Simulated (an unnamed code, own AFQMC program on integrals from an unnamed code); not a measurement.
# Ge₂ (triplet): AFQMC on the coupled-cluster ladder at distance Ge1–Ge2 = 1.880 Å, cc-pVDZ

How near does AFQMC come to the top of the ladder for Ge₂ (triplet)?

The runs use the unnamed code, Gaussian basis, and an in-house AFQMC program on its integrals; all values are calculated; cc-pVDZ, frozen cores.

The runs, in order: PBE (unrestricted); r2SCAN (unrestricted); PBE0 (unrestricted); B3LYP (unrestricted); wB97M-V (unrestricted); B2PLYP (unrestricted); CCSD(T) on UHF; CCSDT(Q) on UHF; Phaseless AFQMC, CISD trial on UHF; Phaseless AFQMC, single-determinant trial on UHF; Free-projection AFQMC, CISD trial on UHF.

8 further runs of the same task are left out: 8 that didn't finish.

## (1) The geometry

The geometry derives from a PBE0/def2-TZVP stationary point (not a proven minimum). One bond is set to the value named and the two fragments are kept rigid. No spin-orbit coupling is included. The filled d shell of Ge may be among the frozen orbitals whatever the setting's name suggests; the logs give the count.

2 atoms, charge 0, spin multiplicity 3.

Atoms are counted from 1 here; the program's logs count them from 0.

Bond lengths: Ge1–Ge2 1.880 Å.

## (2) PBE (unrestricted)

The input, in.yaml:

```yaml
crystal:
  periodic: [false, false, false]
  atoms:
    - {symbol: Ge, position_ang: [0.000000, 0.000000, 0.000000]}
    - {symbol: Ge, position_ang: [0.000000, 0.000000, 1.880000]}
basis:
  gaussian: {orbitals: cc-pVDZ}
magnetization: {spin_polarized: true, initial_magnetization: 2}
hamiltonian: {xc: {name: PBE}}
output: {orbitals: {seedname: orbitals}}
```

The run is started by

```console
dft run in.yaml --threads 1 --pin off --events-out ev --progress --plain --max-ram 1382MiB
```

Log:

```text
Functional definition: PBE
  name "PBE"
  cite "Perdew, Burke & Ernzerhof, Phys. Rev. Lett. 77, 3865 (1996) doi:10.1103/PhysRevLett.77.3865"
  parent pbe
  parameter kappa = 0.804
  parameter beta = 0.06672455060314922
  exchange = pbe_x(kappa = kappa, mu = beta*pi^2/3)
  correlation = pbe_c(beta = beta)
663 factors; integrals over basis functions are off by at most 1.1e-3 eV
mean field evaluation 1: about -113013.2911 eV, gradient 7.4e0 eV
mean field evaluation 2: about -113013.4287 eV, gradient 6.5e0 eV
mean field evaluation 4: about -113013.8011 eV, gradient 9.2e-2 eV
mean field evaluation 8: about -113013.8024 eV, gradient 4.6e-3 eV
mean field evaluation 16: about -113013.8024 eV, gradient 3.4e-5 eV
mean field evaluation 32: about -113013.7347 eV, gradient 2.4e0 eV
mean field -113013.80236166 eV, -4153.1806332844 hartree, gradient 6.3e-5 eV, S^2 2.001822; 5 other end points of the search recorded, 0 dependent functions left out
reference -113013.80238551 eV, -4153.1806341609 hartree; 33, 31 occupied and 21, 23 virtual orbitals, 663 factors
Total energy: -113013.80238551 eV, -4153.1806341609 hartree
```

Wall time 4.1 s (1 thread of Intel Xeon Platinum 8259CL at 2.50GHz (Skylake/Cascade Lake), shared host).

From the report: ⟨S²⟩ of the determinant 2.002 (pure triplet: 2.00).

## (3) r2SCAN (unrestricted)

Edit in.yaml of step 2 so:

```diff
@@ -8,3 +8,2 @@
 magnetization: {spin_polarized: true, initial_magnetization: 2}
-hamiltonian: {xc: {name: PBE}}
-output: {orbitals: {seedname: orbitals}}
+hamiltonian: {xc: {name: r2SCAN}}
```

Launched as before.

Log, cut to the lines that bear on the results:

```text
Functional definition: r2SCAN
  name "r2SCAN"
  cite "Furness, Kaplan, Ning, Perdew & Sun, J. Phys. Chem. Lett. 11, 8208 (2020) doi:10.1021/acs.jpclett.0c02405"
  cite "Furness, Kaplan, Ning, Perdew & Sun, J. Phys. Chem. Lett. 11, 9248 (2020) doi:10.1021/acs.jpclett.0c03077"
  parent r2scan
[...]
663 factors; integrals over basis functions are off by at most 1.1e-3 eV
[...]
mean field -113030.23378705 eV, -4153.7844770300 hartree, gradient 1.3e-5 eV, S^2 2.004277; 5 other end points of the search recorded, 0 dependent functions left out
reference -113030.23379568 eV, -4153.7844773472 hartree; 33, 31 occupied and 21, 23 virtual orbitals, 663 factors
Total energy: -113030.23379568 eV, -4153.7844773472 hartree
```

Run time: 9.5 s. Hardware: 1 thread of Intel Xeon Platinum 8259CL at 2.50GHz (Skylake/Cascade Lake), shared host.

From the report: ⟨S²⟩ of the determinant 2.004 (pure triplet: 2.00).

## (4) PBE0 (unrestricted)

Edit in.yaml of step 3 so:

```diff
@@ -8,2 +8,3 @@
 magnetization: {spin_polarized: true, initial_magnetization: 2}
-hamiltonian: {xc: {name: r2SCAN}}
+hamiltonian: {xc: {name: PBE0}}
+output: {orbitals: {seedname: orbitals}}
```

Same command.

Log:

```text
Functional definition: PBE0
  name "PBE0"
  cite "Adamo & Barone, J. Chem. Phys. 110, 6158 (1999) doi:10.1063/1.478522"
  cite "Perdew, Burke & Ernzerhof, Phys. Rev. Lett. 77, 3865 (1996) doi:10.1103/PhysRevLett.77.3865"
  parent pbe
  parameter a = 0.25
  parameter kappa = 0.804
  parameter beta = 0.06672455060314922
  exchange = (1 - a)*pbe_x(kappa = kappa, mu = beta*pi^2/3) + a*exact_x
  correlation = pbe_c(beta = beta)
663 factors; integrals over basis functions are off by at most 1.1e-3 eV
mean field evaluation 1: about -113016.3388 eV, gradient 5.2e0 eV
mean field evaluation 2: about -113016.4952 eV, gradient 3.4e0 eV
mean field evaluation 4: about -113016.5856 eV, gradient 8.2e-2 eV
mean field evaluation 8: about -113016.5893 eV, gradient 2.1e-3 eV
mean field evaluation 16: about -113016.5893 eV, gradient 1.5e-5 eV
mean field -113016.58927685 eV, -4153.2830505286 hartree, gradient 1.5e-5 eV, S^2 2.003705; 1 other end points of the search recorded, 0 dependent functions left out
reference -113016.58929475 eV, -4153.2830511865 hartree; 33, 31 occupied and 21, 23 virtual orbitals, 663 factors
Total energy: -113016.58929475 eV, -4153.2830511865 hartree
```

Wall time 3.6 s (1 thread of Intel Xeon Platinum 8259CL at 2.50GHz (Skylake/Cascade Lake), shared host).

From the report: ⟨S²⟩ of the determinant 2.004 (pure triplet: 2.00).

## (5) B3LYP (unrestricted)

Edit in.yaml of step 4 so:

```diff
@@ -8,3 +8,2 @@
 magnetization: {spin_polarized: true, initial_magnetization: 2}
-hamiltonian: {xc: {name: PBE0}}
-output: {orbitals: {seedname: orbitals}}
+hamiltonian: {xc: {name: B3LYP}}
```

The command is unchanged.

Log, cut to the lines that bear on the results:

```text
Functional definition: B3LYP
  name "B3LYP"
  cite "Stephens, Devlin, Chabalowski & Frisch, J. Phys. Chem. 98, 11623 (1994) doi:10.1021/j100096a001"
  cite "Becke, Phys. Rev. A 38, 3098 (1988) doi:10.1103/PhysRevA.38.3098"
  cite "Lee, Yang & Parr, Phys. Rev. B 37, 785 (1988) doi:10.1103/PhysRevB.37.785"
  cite "Vosko, Wilk & Nusair, Can. J. Phys. 58, 1200 (1980) doi:10.1139/p80-159"
[...]
663 factors; integrals over basis functions are off by at most 1.1e-3 eV
[...]
mean field -113033.29187900 eV, -4153.8968598362 hartree, gradient 1.2e-5 eV, S^2 2.002403; 2 other end points of the search recorded, 0 dependent functions left out
reference -113033.29204445 eV, -4153.8968659165 hartree; 33, 31 occupied and 21, 23 virtual orbitals, 663 factors
Total energy: -113033.29204445 eV, -4153.8968659165 hartree
```

It took 4 s on 1 thread of Intel Xeon Platinum 8259CL at 2.50GHz (Skylake/Cascade Lake), shared host.

From the report: ⟨S²⟩ of the determinant 2.002 (pure triplet: 2.00).

## (6) wB97M-V (unrestricted)

Edit in.yaml of step 5 so:

```diff
@@ -8,2 +8,3 @@
 magnetization: {spin_polarized: true, initial_magnetization: 2}
-hamiltonian: {xc: {name: B3LYP}}
+hamiltonian: {xc: {name: wB97M-V}}
+output: {orbitals: {seedname: orbitals}}
```

Same command.

Log, cut to the lines that bear on the results:

```text
Functional definition: wB97M-V
  name "wB97M-V"
  cite "Mardirossian & Head-Gordon, J. Chem. Phys. 144, 214110 (2016) doi:10.1063/1.4952647"
  cite "Becke, J. Chem. Phys. 107, 8554 (1997) doi:10.1063/1.475007"
  cite "Vydrov & Van Voorhis, J. Chem. Phys. 133, 244103 (2010) doi:10.1063/1.3521275"
  # Of w^i u^j: cxij and so on, Table III.
[...]
  gx(w, u) = 1 - cx + cx01*u + cx10*w
  gss(w, u) = css00 + css04*u^4 + css10*w + css20*w^2 + css43*w^4*u^3
  gos(w, u) = cos00 + cos10*w + (cos20 + cos21*u)*w^2 + (cos60 + cos61*u)*w^6
[...]
      + integral(e_c_pw_mod_opposite_spin*gos(b97_w_opposite, b97_u_opposite)) + vv10(b, c)
663 factors; integrals over basis functions are off by at most 1.1e-3 eV
158 factors; integrals over basis functions are off by at most 3.0e-6 eV
[...]
mean field -113024.65283970 eV, -4153.5793809977 hartree, gradient 2.2e-6 eV, S^2 2.004351; 1 other end points of the search recorded, 0 dependent functions left out
reference -113024.65286650 eV, -4153.5793819826 hartree; 33, 31 occupied and 21, 23 virtual orbitals, 663 factors
Total energy: -113024.65286650 eV, -4153.5793819826 hartree
```

It took 10 s on 1 thread of Intel Xeon Platinum 8259CL at 2.50GHz (Skylake/Cascade Lake), shared host; peak memory 0.27 GiB.

From the report: ⟨S²⟩ of the determinant 2.004 (pure triplet: 2.00).

## (7) B2PLYP (unrestricted)

Edit in.yaml of step 6 so:

```diff
@@ -8,3 +8,3 @@
 magnetization: {spin_polarized: true, initial_magnetization: 2}
-hamiltonian: {xc: {name: wB97M-V}}
-output: {orbitals: {seedname: orbitals}}
+hamiltonian: {xc: {name: B2PLYP}}
+correlation: {electrons: outside_noble_gas}
```

The command is unchanged.

Log, cut to the lines that bear on the results:

```text
Functional definition: B2PLYP
  name "B2PLYP"
  cite "Grimme, J. Chem. Phys. 124, 034108 (2006) doi:10.1063/1.2148954"
  cite "Becke, Phys. Rev. A 38, 3098 (1988) doi:10.1103/PhysRevA.38.3098"
  cite "Lee, Yang & Parr, Phys. Rev. B 37, 785 (1988) doi:10.1103/PhysRevB.37.785"
[...]
663 factors; integrals over basis functions are off by at most 1.1e-3 eV
[...]
mean field -113006.85809356 eV, -4152.9254361386 hartree, gradient 4.6e-6 eV, S^2 2.006135; 2 other end points of the search recorded, 0 dependent functions left out
28 core orbitals not correlated: weight in the atoms' cores, before any rotation towards them, 0.996 or more for the frozen orbitals, at most 0.004 for the correlated occupied ones
reference -113006.85819948 eV, -4152.9254400314 hartree; 5, 3 occupied and 21, 23 virtual orbitals, 663 factors
second order -4.48680333 eV of doubles, -0.00000000 eV of singles
Total energy: -113008.06963638 eV, -4152.9699595162 hartree
```

It took 4.1 s on 1 thread of Intel Xeon Platinum 8259CL at 2.50GHz (Skylake/Cascade Lake), shared host.

From the report: ⟨S²⟩ of the determinant 2.006 (pure triplet: 2.00).

## (8) CCSD(T) on UHF

Edit in.yaml of step 7 so:

```diff
@@ -8,3 +8,2 @@
 magnetization: {spin_polarized: true, initial_magnetization: 2}
-hamiltonian: {xc: {name: B2PLYP}}
-correlation: {electrons: outside_noble_gas}
+correlation: {method: ccsd_t, electrons: outside_noble_gas, hamiltonian_folder: ham}
```

The command is unchanged.

Log, cut to the lines that bear on the results:

```text
Functional definition: HF
  name "HF"
  cite "Fock, Z. Phys. 61, 126 (1930) doi:10.1007/BF01340294"
  parent pbe
[...]
663 factors; integrals over basis functions are off by at most 1.1e-3 eV
[...]
mean field -112941.88877578 eV, -4150.5378577481 hartree, gradient 2.3e-6 eV, S^2 2.015537; 14 other end points of the search recorded, 0 dependent functions left out
determinant -112941.88877578 eV, -4150.5378577481 hartree, with singles and doubles -112945.93346814 eV, -4150.6864974509 hartree
determinant -112941.41118319 eV, -4150.5203065440 hartree, with singles and doubles -112945.06615762 eV, -4150.6546243771 hartree
determinant -112939.24264555 eV, -4150.4406142558 hartree, with singles and doubles -112943.33752688 eV, -4150.5910983689 hartree
determinant -112939.05981333 eV, -4150.4338952955 hartree, with singles and doubles -112942.47191805 eV, -4150.5592878312 hartree
determinant -112938.97720048 eV, -4150.4308593293 hartree, with singles and doubles -112942.39787128 eV, -4150.5565666627 hartree
determinant -112938.40295212 eV, -4150.4097560915 hartree, with singles and doubles -112942.78696278 eV, -4150.5708655116 hartree
28 core orbitals not correlated: weight in the atoms' cores, before any rotation towards them, 0.997 or more for the frozen orbitals, at most 0.003 for the correlated occupied ones
reference -112941.88877578 eV, -4150.5378577481 hartree; 5, 3 occupied and 21, 23 virtual orbitals, 663 factors
second order -3.42853210 eV of doubles, -0.00000000 eV of singles
cycle   1  -4.04467739 eV  change    1.5e-5 eV  update   2.1e-4
[...]
cycle   6  -4.04466247 eV  change   -1.2e-6 eV  update   3.6e-7
perturbative correction -0.19785795 eV, -0.0072711454 hartree
Total energy: -112946.13129619 eV, -4150.6937674975 hartree
```

It took 15 s on 1 thread of Intel Xeon Platinum 8259CL at 2.50GHz (Skylake/Cascade Lake), shared host.

From the report: ⟨S²⟩ of the determinant 2.016 (pure triplet: 2.00); correlation -4.2425 eV; T1 0.016; largest double amplitude 0.10.

This run also writes the integrals to the folder ham.

[end of part 1 of 2]
